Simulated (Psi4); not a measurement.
# UCAM-B3LYP/def2-TZVP (core potential, sweep point 3) run of BaF (SMILES [F][Ba])

What is the vertical ionisation energy of BaF at UCAM-B3LYP/def2-TZVP (core potential, sweep point 3)? 

The results are computed with Psi4 1.11.

**What is known from experiment.**

BaF is close to an ion pair, Ba⁺F⁻, with one unpaired electron in a largely non-bonding orbital on barium, so exciting that electron from X ²Σ⁺ to A ²Π changes the bond only a little. The gas-phase values below come from laser absorption by ablated molecules cooled to about 4 K in helium.

For ¹³⁸Ba¹⁹F the harmonic frequency ωₑ falls from 469.4052 ± 0.0034 cm⁻¹ in X to 437.9536 ± 0.0018 cm⁻¹ in A [1]. For ¹³⁶Ba¹⁹F the two are 469.8289 ± 0.0026 and 438.3443 ± 0.0021 cm⁻¹ [1], higher by about 0.4 cm⁻¹, as the lighter mass requires. These constants compare directly with computed harmonic frequencies; the fundamentals lie a few cm⁻¹ lower. The rotational constant Bₑ of the A state is 0.21227 ± 0.00009 cm⁻¹ for ¹³⁸Ba¹⁹F and 0.21274 ± 0.00012 cm⁻¹ for ¹³⁶Ba¹⁹F [1].

The A state of ¹³⁸Ba¹⁹F has a minimum-to-minimum energy Tₑ of 11962.0524 ± 0.0023 cm⁻¹ and a spin-orbit constant of 632.5369 ± 0.0025 cm⁻¹ [1]. Tₑ refers to the centre of the spin-orbit pair. The line from X (v=0, N=1) to A ²Π₁/₂ (v=0, J=1/2, +) is at 11630.0843 ± 0.002 cm⁻¹ [2]; a wavelength of 859.839 nm, quoted from earlier work, belongs to the same transition [5]. The line lies below Tₑ by about 320 cm⁻¹ through spin-orbit coupling and about 16 cm⁻¹ through the change in zero-point energy.

The fluorine nucleus splits the A ²Π₁/₂ (v=0, J=1/2, +) level by 17.7 ± 2.1 MHz [3] or 17.0 ± 1.9 MHz [1], both from saturated absorption. A fit to several such splittings gives A∥ = 60.4 ± 5.4 MHz and A⊥ = −1.4 ± 1.0 MHz [3]. In the formula used there A∥ is divided by 2J+1, so computed constants must follow the same convention. In the ground state (v=0, N=0), two absorption peaks 77 ± 5 MHz apart were found consistent with the F=0 to F=1 interval [2], but the usual value is about 66 MHz, and the peaks are broadened by collisions.

In solid neon at 5 K, fluorescence excitation puts the v=0 to v=0 band centres at 11633.03 ± 0.05 cm⁻¹ for A ²Π₁/₂ and 12257.97 ± 0.03 cm⁻¹ for A ²Π₃/₂ [4]. The first is about 3 cm⁻¹ above its gas-phase position and the second about 4 cm⁻¹ below [4], so neon narrows the spin-orbit interval. The A′ ²Δ₅/₂ bands, at 11074.4 ± 0.4 (v=0) and 11510.6 ± 0.8 cm⁻¹ (v=1), are lowered by 55 to 58 cm⁻¹ [4]. A broad band at 10856 ± 8 cm⁻¹ is assigned to A′ ²Δ₃/₂ (v=1), with a shift of about −300 cm⁻¹ [4]; so large a shift beside the others makes the assignment doubtful.

Sources

[1] "Absorption spectroscopy for laser cooling and high-fidelity detection of barium monofluoride molecules" (2023, arXiv:2307.08312)
[2] "Cold collision and high-resolution spectroscopy of buffer gas cooled BaF Molecule" (2016, arXiv:1612.07449)
[3] "Saturated absorption spectroscopy of buffer-gas-cooled Barium monofluoride molecules" (2022, arXiv:2202.02463)
[4] "BaF molecules in neon ice: trapping, spectroscopy and optical control of electron spins" (2022, arXiv:2207.07279)
[5] "Matrix isolated barium monofluoride: Assembling a sample of BaF molecules for a measurement of the electron electric dipole moment" (2024, arXiv:2410.04591)

The runs below aren't set against these values.

**1. The system as given**

The species is BaF (2 atoms), meant as a doublet with charge 0. SMILES: `[F][Ba]`. The shape is that of a PBE0-D4/def2-TZVP optimisation.

Bond lengths: F1–Ba2 2.149 Å.

**2. The energy at UCAM-B3LYP/def2-TZVP (core potential, sweep point 3)**

Contents of job.dat:

```
memory 1600 mb

molecule {
  0 2
  F      0.00000000     0.00000000    -0.15909604
  Ba     0.00000000     0.00000000     3.90135848
  units bohr
  symmetry c1
}

set {
  reference uks
  puream true
  scf_type pk
  dft_radial_points 99
  dft_spherical_points 590
  maxiter 100
}

result, w = energy("cam-b3lyp/def2-TZVP", return_wfn=True)
```

Started as:

```
$ psi4 -i job.dat -o job.out -n 1
```

job.out:

```text
[...]
    !!!  WARNING: ECP capability is in beta. Please check occupations closely.  !!!
[...]
  Running in c1 symmetry.
[...]
  Nuclear repulsion =   22.165006295896152
[...]
  Multiplicity = 2
[...]
  Nalpha       = 10
  Nbeta        = 9
[...]
    Number of basis functions: 71
[...]
   @UKS iter   1:  -125.22412122323743   -2.26627e-01   9.19509e-03 DIIS/ADIIS
[...]
   @UKS iter  10:  -125.38315711936914   -4.99469e-08   1.82057e-07 DIIS
[...]
   @S^2 Observed:                7.501108060E-01
[...]
    Orbital Energies [Eh]
    ---------------------
    Alpha Occupied:
       1A    -24.646837     2A     -1.397078     3A     -1.145500
       4A     -0.784452     5A     -0.784452     6A     -0.771174
       7A     -0.409502     8A     -0.409502     9A     -0.399027
      10A     -0.151585
    Alpha Virtual:
      11A     -0.010938    12A     -0.010938    13A      0.002667
      14A      0.010408    15A      0.010408    16A      0.041096
      17A      0.041096    18A      0.053363    19A      0.063813
      20A      0.075334    21A      0.075334    22A      0.116205
      23A      0.121507    24A      0.121507    25A      0.130520
[...]
  @UKS Final Energy:  -125.38315711936914
   => Energetics <=
    Nuclear Repulsion Energy =             22.1650062958961520
    One-Electron Energy =                -226.6028813843766727
    Two-Electron Energy =                  89.2097468086567318
    DFT Exchange-Correlation Energy =     -10.1550288395453538
    Empirical Dispersion Energy =           0.0000000000000000
    VV10 Nonlocal Energy =                  0.0000000000000000
    Total Energy =                       -125.3831571193691445
[...]
 Multipole Moments:
 ------------------------------------------------------------------------------------
     Multipole            Electronic (a.u.)      Nuclear  (a.u.)        Total (a.u.)
 ------------------------------------------------------------------------------------
 L = 1.  Multiply by 2.5417464519 to convert [e a0] to [Debye]
 Dipole X            :         -0.0000001            0.0000000           -0.0000001
 Dipole Y            :         -0.0000002            0.0000000           -0.0000002
 Dipole Z            :         28.4289822          -27.2026835            1.2262988
 Magnitude           :                                                    1.2262988
[...]
```

It took 10 s on 1 thread of Intel Xeon at 2.70GHz, shared host; peak memory 0.48 GiB.

**3. The singlet cation at the same level**

Contents of job.in:

```
memory 1.6 GB

molecule m {
  1 1
  F      0.00000000     0.00000000    -0.15909604
  Ba     0.00000000     0.00000000     3.90135848
  units au
  symmetry c1
}

set globals {
  puream true
  scf_type pk
  dft_radial_points 99
  dft_spherical_points 590
}

result, w = energy("cam-b3lyp/def2-TZVP", return_wfn=True)
print_variables()
```

Started as:

```
$ psi4 -n 1 job.in job.out
```

job.out:

```text
[...]
    !!!  WARNING: ECP capability is in beta. Please check occupations closely.  !!!
[...]
  Running in c1 symmetry.
[...]
  Nuclear repulsion =   22.165006295896152
[...]
  Multiplicity = 1
[...]
  Nalpha       = 9
  Nbeta        = 9
[...]
    Number of basis functions: 71
[...]
   @RKS iter   1:  -125.04894778945305   -5.14537e-02   9.13626e-03 DIIS/ADIIS
[...]
   @RKS iter   8:  -125.20504633676586   -8.65235e-09   2.47684e-07 DIIS
[...]
    Orbital Energies [Eh]
    ---------------------
    Doubly Occupied:
       1A    -24.819032     2A     -1.605954     3A     -1.317000
       4A     -0.993187     5A     -0.993187     6A     -0.974176
       7A     -0.577571     8A     -0.577571     9A     -0.570474
[...]
  @RKS Final Energy:  -125.20504633676586
   => Energetics <=
    Nuclear Repulsion Energy =             22.1650062958961520
    One-Electron Energy =                -223.0717629881377206
    Two-Electron Energy =                  85.7848234234990770
    DFT Exchange-Correlation Energy =     -10.0831130680233585
    Empirical Dispersion Energy =           0.0000000000000000
    VV10 Nonlocal Energy =                  0.0000000000000000
    Total Energy =                       -125.2050463367658608
[...]
 Multipole Moments:
 ------------------------------------------------------------------------------------
     Multipole            Electronic (a.u.)      Nuclear  (a.u.)        Total (a.u.)
 ------------------------------------------------------------------------------------
 L = 1.  Multiply by 2.5417464519 to convert [e a0] to [Debye]
 Dipole X            :          0.0000000            0.0000000            0.0000000
 Dipole Y            :          0.0000000            0.0000000            0.0000000
 Dipole Z            :         29.9727703          -27.2026835            2.7700868
 Magnitude           :                                                    2.7700868
[...]
```

Wall time 7.8 s (1 thread of Intel Xeon at 2.70GHz, shared host); peak memory 0.48 GiB.

**4. Results**

Level: UCAM-B3LYP/def2-TZVP (core potential, sweep point 3).

```
                                          quantity          value
                         doublet BaF: total energy  -125.38316 Eh
                        doublet BaF: dipole moment         3.12 D
   doublet BaF: HOMO energy (highest over α and β)       -4.12 eV
    doublet BaF: LUMO energy (lowest over α and β)       -1.31 eV
                                 doublet BaF: ⟨S²⟩          0.750
                      singlet cation: total energy  -125.20505 Eh
                       singlet cation: HOMO energy      -15.52 eV
                       singlet cation: LUMO energy       -5.57 eV
                     singlet cation: HOMO–LUMO gap        9.95 eV
vertical ionisation energy (to the singlet cation)       4.847 eV
```

The vertical ionisation energy comes to 4.85 eV (112 kcal/mol). 
